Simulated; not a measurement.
# InP: response to strain

InP is deformed so: equal xx and yy strain of +3 %. What stress and forces result, by LAPW, PAW and all-electron datasets made for the crystal?

Program: an electronic-structure code. Level of theory: DFT PBEsol, scalar-relativistic. These are calculated values, not measurements.

**1. The starting structure**

The structure is cubic, space group Fm-3m (No. 225). The conventional cell has a = 5.710 Å, b = 5.710 Å, c = 5.710 Å, α = 90.00°, β = 90.00°, γ = 90.00°. In (site symmetry m-3m) is surrounded by 6 P at 2.85 to 2.86 Å. P (site symmetry m-3m) has 6 In at 2.85 to 2.86 Å as nearest neighbours.

Coordinates:

```
CELL_PARAMETERS angstrom
0.00000 2.85500 2.85500
2.85500 0.00000 2.85500
2.85500 2.85500 0.00000
ATOMIC_POSITIONS crystal
In 0.00000 0.00000 0.00000
P 0.50000 0.50000 0.50000
```

Atoms are numbered in the order of the input: In1, P2.

**2. The deformed structure**

Space group Fm-3m before, I4/mmm after.

**3. All-electron LAPW**

input.yaml

```yaml
crystal:
  lattice:
    - [0.0, 2.94065, 2.855]
    - [2.94065, 0.0, 2.855]
    - [2.94065, 2.94065, 0.0]
  atoms:
    - { symbol: In, position: [0.0, 0.0, 0.0] }
    - { symbol: P, position: [0.5, 0.5, 0.5] }
kpoints:
  mp_grid: { grid: [11, 11, 11] }
  band_path:
    path:
      - [0.0, 0.0, 0.0]
      - [0.0, 0.5, 0.5]
      - [0.25, 0.75, 0.5]
      - [0.0, 0.5, 0.0]
      - [0.0, 0.0, 0.0]
      - [0.5, 0.5, 0.0]
      - [0.3826125, 0.6173875, 0.0]
      - [-0.3826125, 0.3826125, 0.0]
      - [0.0, 0.0, 0.0]
    npoints: 5
scf:
  occupations: { method: fermi_dirac, width: 0.03 }
hamiltonian:
  xc: pbesol
  pseudopotentials: { kind: all_electron, lapw: { basis_error: 0.00025 } }
output:
  forces: true
  stress: true
  eigenvalues: true
```

Launch:

```sh
dft run input.yaml --threads 1 --pin off --max-ram 3072MiB --backend cpu --events-out ev --progress --plain --runs-dir out
```

Output, cut to the lines that bear on the results:

```text
LAPW: plane waves up to 7.487 Å⁻¹, error target 2.5e-4 eV per atom; small_component_spin mean_spin; P in spheres of 1.246 Å, 13 of its electrons in bands, Dirac shells []; In in spheres of 1.609 Å, 21 of its electrons in bands, Dirac shells []
[...]
Pseudopotentials: kind: all_electron
Pseudopotential: In, LAPW, valence charge 21, Koelling and Harmon's equation, gaussian nucleus
Pseudopotential: P, LAPW, valence charge 13, Koelling and Harmon's equation, gaussian nucleus
Functional definition: PBEsol
[...]
Crystal: 2 atoms, lattice volume = 49.377 Å³
Basis set: ecut = 213.56650388091384 eV, 339 PW (Γ), exchange–correlation at level 2
Bands: 21, of which v1, the nominal top of the filled ones, is band 17 counted from 1 (16 counted from 0)
Symmetry: 16 space group operations
Space group: I4/mmm (ITA 139), of the structure as read, at distance tolerance 3.7e-5 Å
k-points: 126 of 1331
[...]
SCF iter   1: F=—  HF=-169266.887313 eV  |F-HF|=—  |Δ(HF+E_count)|=         —  Δρ=2.45e-2  dr2=6.35e-1  ethr=1.87e-3  ⟨swp⟩=2.0  Hψ=17500  notcnv=0
[...]
the basis was enlarged: its passes take 93.4 KiB over the memory plan, 1 of 1 planned eigensolver slots
[...]
SCF iter   9: F=-169266.629417 eV  HF=-169266.629417 eV  |F-HF|=1.80e-8  |Δ(HF+E_count)|=   9.29e-8  Δρ=6.38e-6  dr2=2.86e-8  ethr=9.91e-10  ⟨swp⟩=2.0  Hψ=7737  notcnv=0
[...]
NSCF: frozen V_eff on 41 k-points
SCF converged after 9 iterations
Free energy (F): -169266.629417 eV
[...]
E sigma→0 (E₀):  -169266.627722 eV
Entropy (-TS):   -0.003389 eV (-1.694 meV/atom)
Fermi energy:    9.178065 eV
[...]
--- Forces (eV/Å), atoms counted from 1 ---
  atom   1  In     0.00000000    -0.00000000    -0.00000000
  atom   2  P     -0.00000000    -0.00000000    -0.00000000
[...]
--- Stress (GPa, compression-positive) ---
      -10.629626      -0.000000      -0.000000
       -0.000000     -10.629626       0.000000
       -0.000000       0.000000      -9.122725
  P = ⅓ Tr σ = -10.1273 GPa (-101.273 kbar)
--- Band table (eV; the first three rows and the last of 126) ---
  k-point 0: bands = ["-158.3643", "-109.1190", "-109.1149", "-109.1149", "-105.6104", "-64.1353", "-64.1353", "-64.1279", "-4.7966", "-4.7919", "-4.7817", "-4.7817", "-4.7735", "-1.8015", "8.5901", "8.8510", "9.1139", "9.1139", "16.1332", "16.1332", "16.3338"]
[...]
```

It took 32 s on 1 thread of Arm Neoverse V1, shared host; peak memory 0.5 GiB.

Read from it: pressure -10.13 GPa; no gap.

**4. PAW with frozen cores**

input.yaml

```yaml
crystal:
  lattice:
    - [0.0, 2.94065, 2.855]
    - [2.94065, 0.0, 2.855]
    - [2.94065, 2.94065, 0.0]
  atoms:
    - { symbol: In, position: [0.0, 0.0, 0.0] }
    - { symbol: P, position: [0.5, 0.5, 0.5] }
kpoints:
  mp_grid: { grid: [11, 11, 11] }
scf:
  occupations: { method: fermi_dirac, width: 0.03 }
hamiltonian:
  xc: pbesol
  pseudopotentials: { kind: paw }
output:
  forces: true
  stress: true
  eigenvalues: true
  efg: { contact_densities: true }
```

Launch:

```sh
dft run input.yaml --threads 1 --pin off --max-ram 3072MiB --backend cpu --events-out ev --progress --plain --runs-dir out
```

Output, cut to the lines that bear on the results:

```text
In: output.efg is read without spin–orbit coupling, which moves field gradients at and beside such atoms by some per cent and up to a factor of two; PAW files take it under magnetization.noncollinear and magnetization.spin_orbit
[...]
Pseudopotentials: kind: paw
Pseudopotential: In, paw, valence charge 13, recommended cutoff 420 eV (normal)
Pseudopotential: P, paw, valence charge 5, recommended cutoff 420 eV (normal)
Functional definition: PBEsol
[...]
Crystal: 2 atoms, lattice volume = 49.377 Å³
Basis set: ecut = 420 eV, 941 PW (Γ), exchange–correlation on 60×60×60 points (8 copies of the dense FFT grid, shifted against one another)
Bands: 13, of which v1, the nominal top of the filled ones, is band 9 counted from 1 (8 counted from 0)
Symmetry: 16 space group operations
Space group: I4/mmm (ITA 139), of the structure as read, at distance tolerance 3.7e-5 Å
k-points: 126 of 1331
[...]
Fermi energy:    7.033029 eV
[...]
--- Forces (eV/Å), atoms counted from 1 ---
  atom   1  In     0.00000000     0.00000000    -0.00000000
  atom   2  P     -0.00000000    -0.00000000    -0.00000000
[...]
--- Stress (GPa, compression-positive) ---
      -10.639664       0.000000      -0.000000
        0.000000     -10.639664      -0.000000
       -0.000000      -0.000000      -9.137351
  P = ⅓ Tr σ = -10.1389 GPa (-101.389 kbar)
--- PAW observables at the nuclei: V_zz in 10²¹ V/m², potentials from the cell's mean, atoms counted from 1 ---
  atom   1  In V_zz =    -2.484801   η = 0.0000   by run symmetry: allowed
            electrostatic potential = -7936.341410 V   contact ρ = 1131373.603028 e/Å³
  atom   2  P  V_zz =    +0.296886   η = 0.0000   by run symmetry: allowed
            electrostatic potential = -1494.734366 V   contact ρ = 15969.796117 e/Å³
--- Band table (eV; the first three rows and the last of 126) ---
  k-point 0: bands = ["-6.9424", "-6.9386", "-6.9279", "-6.9279", "-6.9204", "-3.9462", "6.4455", "6.7061", "6.9691", "6.9691", "13.9881", "13.9881", "14.1886"]
[...]
```

Run time: 7.6 s. Hardware: 1 thread of Arm Neoverse V1, shared host; peak memory 0.4 GiB.

Result: pressure -10.14 GPa; no gap; Vzz In1 -2.48 (η = 0.00), P2 0.30 (η = 0.00) (10²¹ V/m²).

**5. All-electron PAW on datasets made for the crystal**

input.yaml, as its differences from that of step 4:

```diff
@@ -14,3 +14,3 @@
   xc: pbesol
-  pseudopotentials: { kind: paw }
+  pseudopotentials: { kind: all_electron, datasets: crystal }
 output:
```

Launch:

```sh
dft run input.yaml --threads 1 --pin off --max-ram 3072MiB --backend cpu --events-out ev --progress --plain --runs-dir out
```

Output, cut to the lines that bear on the results:

```text
[...]
In: output.efg is read without spin–orbit coupling, which moves field gradients at and beside such atoms by some per cent and up to a factor of two; PAW files take it under magnetization.noncollinear and magnetization.spin_orbit
[...]
Pseudopotentials: kind: all_electron
Pseudopotential: In, paw, valence charge 13, recommended cutoff 240 eV (normal), Koelling and Harmon's equation, gaussian nucleus
Pseudopotential: P, paw, valence charge 5, recommended cutoff 240 eV (normal), Koelling and Harmon's equation, gaussian nucleus
Functional definition: PBEsol
[...]
Crystal: 2 atoms, lattice volume = 49.377 Å³
Basis set: ecut = 240 eV, 411 PW (Γ), exchange–correlation on 48×48×48 points (8 copies of the dense FFT grid, shifted against one another)
Bands: 13, of which v1, the nominal top of the filled ones, is band 9 counted from 1 (8 counted from 0)
Symmetry: 16 space group operations
[...]
--- Forces (eV/Å), atoms counted from 1 ---
  atom   1  In     0.00000000     0.00000000    -0.00000000
  atom   2  P     -0.00000000    -0.00000000    -0.00000000
[...]
--- Stress (GPa, compression-positive) ---
      -10.629030       0.000000      -0.000000
        0.000000     -10.629030      -0.000000
       -0.000000      -0.000000      -9.121774
  P = ⅓ Tr σ = -10.1266 GPa (-101.266 kbar)
--- PAW observables at the nuclei: V_zz in 10²¹ V/m², potentials from the cell's mean, atoms counted from 1 ---
  atom   1  In V_zz =    -2.479551   η = 0.0000   by run symmetry: allowed
            electrostatic potential = -7934.400045 V   contact ρ = 1131303.689020 e/Å³
  atom   2  P  V_zz =    +0.291370   η = 0.0000   by run symmetry: allowed
            electrostatic potential = -1493.383357 V   contact ρ = 15982.636727 e/Å³
--- Band table (eV; the first three rows and the last of 126) ---
  k-point 0: bands = ["-4.7966", "-4.7917", "-4.7815", "-4.7815", "-4.7732", "-1.8015", "8.5901", "8.8510", "9.1139", "9.1139", "16.1332"]
[...]
```

Wall time 11 s (1 thread of Arm Neoverse V1, shared host); peak memory 0.47 GiB.

This run gives: pressure -10.13 GPa; no gap; Vzz In1 -2.48 (η = 0.00), P2 0.29 (η = 0.00) (10²¹ V/m²).

**6. Stress and forces compared**

Stress (GPa, compression positive):

| method | xx | yy | zz | yz | xz | xy |
| --- | --- | --- | --- | --- | --- | --- |
| LAPW | -10.63 | -10.63 | -9.12 | 0.00 | 0.00 | 0.00 |
| PAW | -10.64 | -10.64 | -9.14 | 0.00 | 0.00 | 0.00 |
| crystal datasets | -10.63 | -10.63 | -9.12 | 0.00 | 0.00 | 0.00 |

| method | pressure (GPa) | Vzz In1 (10²¹ V/m²) | Vzz P2 (10²¹ V/m²) | SCF cycles, all passes |
| --- | --- | --- | --- | --- |
| LAPW | -10.13 | – | – | 9 |
| PAW | -10.14 | -2.48 | 0.30 | 7 |
| crystal datasets | -10.13 | -2.48 | 0.29 | 8 |

**7. What came out**

| quantity | value |
| --- | --- |
| pressure | LAPW -10.13, PAW -10.14, crystal datasets -10.13 GPa |
| largest shear or deviatoric stress (LAPW) | 1.00 GPa |

In words: The largest part of the stress beyond the pressure is 1.00 GPa in size, in the zz component; the atoms are carried along and not relaxed. No run of the undeformed cell stands beside it, so the pressure holds what the given cell had before the change. PAW: stress within 0.01 GPa of LAPW. Crystal datasets: stress within 0.01 GPa of LAPW.
